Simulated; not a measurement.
**The Ti-Au system: small convex hull in Python**

Aim: a small convex hull, for the Ti-Au system, run from a script.

The COD entry's cell or inner coordinates are ideal or old and differ from later refinements, so a difference from it is no clean test against experiment.

Program: an electronic-structure code, driven from Python. Level of theory: DFT PBEsol, plane waves, PAW. These are calculated values, not measurements.

**The experiment to reproduce.**

“Mechanisms for carbon adsorption on Au(110)-(2*1): A work function analysis”, 2018, arxiv:1805.06931 quotes, for a bulk crystal of Au at 298 K: lattice constant a 4.078 Å.

The results are compared with them further down.

### Step 1. The structure

TiAu P-6m2: Symmetry: P-6m2, No. 187, hexagonal system. The conventional cell has a = 2.986 Å, b = 2.986 Å, c = 4.554 Å, α = 90.00°, β = 90.00°, γ = 120.00°. Ti (site symmetry -6m2) is surrounded by 6 Au at 2.86 Å and 6 Ti at 2.99 Å. Au (site symmetry -6m2) has 6 Ti at 2.86 Å and 6 Au at 2.99 Å as nearest neighbours.

TiAu Pm-3m: Symmetry: Pm-3m, No. 221, cubic system. Conventional cell: a = 3.254 Å, b = 3.254 Å, c = 3.254 Å, α = 90.00°, β = 90.00°, γ = 90.00°. Ti (site symmetry m-3m) is surrounded by 8 Au at 2.82 Å. Au (site symmetry m-3m) has 8 Ti at 2.82 Å as nearest neighbours.

Ti P6_3/mmc: The structure is hexagonal, space group P6_3/mmc (No. 194). The conventional cell has a = 2.950 Å, b = 2.950 Å, c = 4.680 Å, α = 90.00°, β = 90.00°, γ = 120.00°. Around Ti (site symmetry -6m2) lie 12 Ti at 2.89 to 2.95 Å.

Au Fm-3m: It takes space group Fm-3m (No. 225, cubic). The conventional cell has a = 4.070 Å, b = 4.070 Å, c = 4.070 Å, α = 90.00°, β = 90.00°, γ = 90.00°. Au (site symmetry m-3m) is surrounded by 12 Au at 2.88 Å.

tiau_tiau_p_6m2.extxyz, read by the script:

```xyz
2
Lattice="2.98647593 0.0 0.0 -1.49323796 2.58636402 0.0 0.0 0.0 4.554018" Properties=species:S:1:pos:R:3 pbc="T T T"
Ti    0.00000000    0.00000000    0.00000000
Au   -0.00000001    1.72424269    2.27700900
```

tiau_tiau_pm_3m.vasp, read by the script:

```text
TiAu
1.0
   3.25400000    0.00000000    0.00000000
   0.00000000    3.25400000    0.00000000
   0.00000000    0.00000000    3.25400000
Ti Au
1 1
Direct
   0.50000000    0.50000000    0.50000000
   0.00000000    0.00000000    0.00000000
```

tiau_ti.extxyz, read by the script:

```xyz
2
Lattice="2.95 0.0 0.0 -1.475 2.55477494 0.0 0.0 0.0 4.68" Properties=species:S:1:pos:R:3 pbc="T T T"
Ti   -0.00000000    1.70318329    1.17000000
Ti    1.47500000    0.85159165    3.51000000
```

The script reads tiau_au.vasp:

```text
Au
1.0
   0.00000000    2.03500000    2.03500000
   2.03500000    0.00000000    2.03500000
   2.03500000    2.03500000    0.00000000
Au
1
Direct
   0.00000000    0.00000000    0.00000000
```

### Step 2. The code

hull_tiau.py

```python
"""Stability of Ti-Au compounds against each other, after relaxing cells and atoms."""

from collections import Counter
import warnings

import dft as az
from ase.io import read
import numpy as np
import pandas as pd


def ground_state(name, crystal):
    calc = (
        crystal.calculation()
        .basis(550)
        .functional("pbesol")
        .kpoints(spacing=0.27)
        .occupations("gaussian", width=0.1)
    )
    calc = calc.relax(force_tolerance=0.03, max_steps=40, cell=True)
    return calc.run()


def counts(outcome):
    return Counter(site.symbol for site in outcome.lattice.sites)

def formation_energy(outcome, mu):
    n = counts(outcome)
    return (outcome.report["energy_sigma0_ev"] - sum(k * mu[element] for element, k in n.items())) / sum(n.values())

warnings.simplefilter("ignore", az.DeckWarning)

phases = {}
tiau_p_6m2 = az.Crystal.from_extxyz("tiau_tiau_p_6m2.extxyz")
phases["TiAu P-6m2"] = tiau_p_6m2
atoms = read("tiau_tiau_pm_3m.vasp", format="vasp")
tiau_pm_3m = az.Crystal.from_ase(atoms)
phases["TiAu Pm-3m"] = tiau_pm_3m
ti = az.Crystal.from_extxyz("tiau_ti.extxyz")
phases["Ti"] = ti
atoms = read("tiau_au.vasp", format="vasp")
au = az.Crystal.from_ase(atoms)
phases["Au"] = au

done = {}
for name, crystal in phases.items():
    done[name] = ground_state(name, crystal)
    print(f"{name}: {done[name].report['energy_sigma0_ev']:.4f} eV, {len(done[name].lattice.sites)} atoms")

# energy of one atom in its reference phase
references = {"Ti": "Ti", "Au": "Au"}
mu = {element: done[name].report["energy_sigma0_ev"] / len(done[name].lattice.sites) for element, name in references.items()}
points = sorted((counts(o)["Au"] / len(o.lattice.sites), formation_energy(o, mu), name) for name, o in done.items())

# walk in x and drop points that lie above the chord
hull = []
for x, e, _ in points:
    while len(hull) > 1 and (hull[-1][0] - hull[-2][0]) * (e - hull[-2][1]) - (hull[-1][1] - hull[-2][1]) * (x - hull[-2][0]) <= 0:
        hull.pop()
    hull.append((x, e))
rows = [(name, x, e, e - np.interp(x, *zip(*hull))) for x, e, name in points]
print(pd.DataFrame(rows, columns=["phase", "x(Au)", "E_form (eV/atom)", "above hull (eV/atom)"]).round(4).to_string(index=False))
print("on the hull of these phases:", ", ".join(row[0] for row in rows if row[3] < 1e-6))
```

### Step 3. What the engine is handed

The package turns the script's settings into the engine's input (first run):

```yaml
crystal:
  lattice:
    - [2.98647593, 0.0, 0.0]
    - [-1.49323796, 2.58636402, 0.0]
    - [0.0, 0.0, 4.554018]
  atoms:
    - { symbol: Ti, position: [0.0, 0.0, 0.0] }
    - { symbol: Au, position: [0.3333333308019784, 0.6666666705330985, 0.5] }
basis:
  ecutwfc: 550.0
kpoints:
  mp_grid:
    kspacing: 0.27
hamiltonian:
  xc: pbesol
scf:
  occupations:
    method: gaussian
    width: 0.1
relax:
  f_tol: 0.03
  max_steps: 40
  cell: {}
```

### Step 4. Running it

Run with:

```
$ python hull_tiau.py
```

Output:

```text
TiAu P-6m2: -15481.3495 eV, 2 atoms
TiAu Pm-3m: -15481.6724 eV, 2 atoms
Ti: -4947.7958 eV, 2 atoms
Au: -13007.0781 eV, 1 atoms
     phase  x(Au)  E_form (eV/atom)  above hull (eV/atom)
        Ti    0.0            0.0000                0.0000
TiAu Pm-3m    0.5           -0.3482                0.0000
TiAu P-6m2    0.5           -0.1867                0.1615
        Au    1.0            0.0000                0.0000
on the hull of these phases: Ti, TiAu Pm-3m, Au
```

Wall time 39 s (1 thread of Arm Neoverse V2, shared host); peak memory 0.52 GiB.

Lines on the test bed's own set-up are left out of the output.

### Step 5. Run by run

From the records of these 4 runs:

| run | system | space group at the end | energy (eV/atom) | from the elements (meV/atom) | final volume (Å³/atom) | pressure (GPa) | SCF cycles in all | CPU time (s) |
| --- | --- | --- | --- | --- | --- | --- | --- | --- |
| 1 | TiAu (2 atoms) | P-6m2 | -7740.6747 | -186.7 | 16.49 | 0.02 | 49 | 20 |
| 2 | TiAu (2 atoms) | Pm-3m | -7740.8362 | -348.2 | 16.65 | 0.04 | 32 | 7.2 |
| 3 | Ti (2 atoms) | P6_3/mmc | -2473.8979 | 0.0 | 16.71 | 0.00 | 38 | 7.4 |
| 4 | Au (1 atom) | Fm-3m | -13007.0781 | 0.0 | 17.06 | 0.00 | 25 | 3 |

Energies are extrapolated to zero smearing width, as in the script. Totals carry meaning only in balanced differences at one level of theory.

### Step 6. Path of the relaxation of run 2

Relaxation path:

| step | E - E(step 1) (eV/cell) | largest force component (eV/Å) | pressure (GPa) | volume (Å³) |
| --- | --- | --- | --- | --- |
| 1 | 0.0000 | 0.0000 | -5.02 | 34.46 |
| 2 | 0.0377 | 0.0000 | 10.37 | 31.46 |
| 3 | -0.0185 | 0.0000 | -0.56 | 33.42 |
| 4 | -0.0187 | 0.0000 | 0.04 | 33.29 |
| 5 | -0.0187 | 0.0000 | 0.04 | 33.29 |

Step 1 is the start. Step 5 repeats the geometry before it on a plane-wave basis chosen anew for that cell, so its energy need not be comparable with the rows above. Step 2 was tried and not accepted.

|  | before | after | change |
| --- | --- | --- | --- |
| a (Å) | 3.254 | 3.217 | -1.1 % |
| b (Å) | 3.254 | 3.217 | -1.1 % |
| c (Å) | 3.254 | 3.217 | -1.1 % |
| volume (Å³/atom) | 17.23 | 16.65 | -3.4 % |
| shortest distance (Å) | 2.818 | 2.786 | -1.1 % |
| space group (0.01 Å) | Pm-3m | Pm-3m | same |

The run keeps the 48 symmetry operations of the start, so it could not have lowered the symmetry.

### Step 7. The relaxation of run 4, step by step

Relaxation path:

| step | E - E(step 1) (eV/cell) | largest force component (eV/Å) | pressure (GPa) | volume (Å³) |
| --- | --- | --- | --- | --- |
| 1 | 0.0000 | 0.0000 | 2.17 | 16.85 |
| 2 | 0.0028 | 0.0000 | -3.49 | 17.44 |
| 3 | -0.0014 | 0.0000 | -0.11 | 17.07 |
| 4 | -0.0014 | 0.0000 | 0.00 | 17.06 |
| 5 | -0.0014 | 0.0000 | 0.00 | 17.06 |

Step 1 is the start. Step 5 repeats the geometry before it on a plane-wave basis chosen anew for that cell, so its energy need not be comparable with the rows above. Step 2 was tried and not accepted.

Lengths and angles in the start's conventional setting:

|  | before | after | change |
| --- | --- | --- | --- |
| a (Å) | 4.070 | 4.087 | +0.4 % |
| b (Å) | 4.070 | 4.087 | +0.4 % |
| c (Å) | 4.070 | 4.087 | +0.4 % |
| volume (Å³/atom) | 16.85 | 17.06 | +1.2 % |
| shortest distance (Å) | 2.878 | 2.890 | +0.4 % |
| space group (0.01 Å) | Fm-3m | Fm-3m | same |

The run keeps the 48 symmetry operations of the start, so it could not have lowered the symmetry.

### Step 8. What came out

| quantity | value |
| --- | --- |
| on the hull of these phases | Ti, TiAu Pm-3m, Au |
| runs compared | 4 |
| energy of TiAu (run 1) from the elements | -187 meV/atom |
| energy of TiAu (run 2) from the elements | -348 meV/atom |

In words: Among these few phases the hull runs through Ti, TiAu Pm-3m, Au; other phases, not tried, may lie lower. TiAu lies 348 meV/atom below its elements, the most of the cells tried. In run 2, over 2 moves the cell shrank by 3.4 % in volume, and the space group stayed Pm-3m. Measured lattice constant a of Au: 4.078 Å (298 K; quoted in “Mechanisms for carbon adsorption on Au(110)-(2*1): A work function analysis”, 2018, arxiv:1805.06931). This calculation gives 4.087 Å (+0.2 %). That is the cell relaxed with PBEsol, without thermal expansion or zero-point motion. In run 4, over 2 moves the cell grew by 1.2 % in volume, and the space group stayed Fm-3m. Reading the output:
- No spin polarisation was allowed.
- Spin-orbit coupling, which matters for elements this heavy, is left out.
- Differences under about 40 meV an atom lie within the error of mesh and functional, so such verdicts may flip; only the cells listed enter the hull.
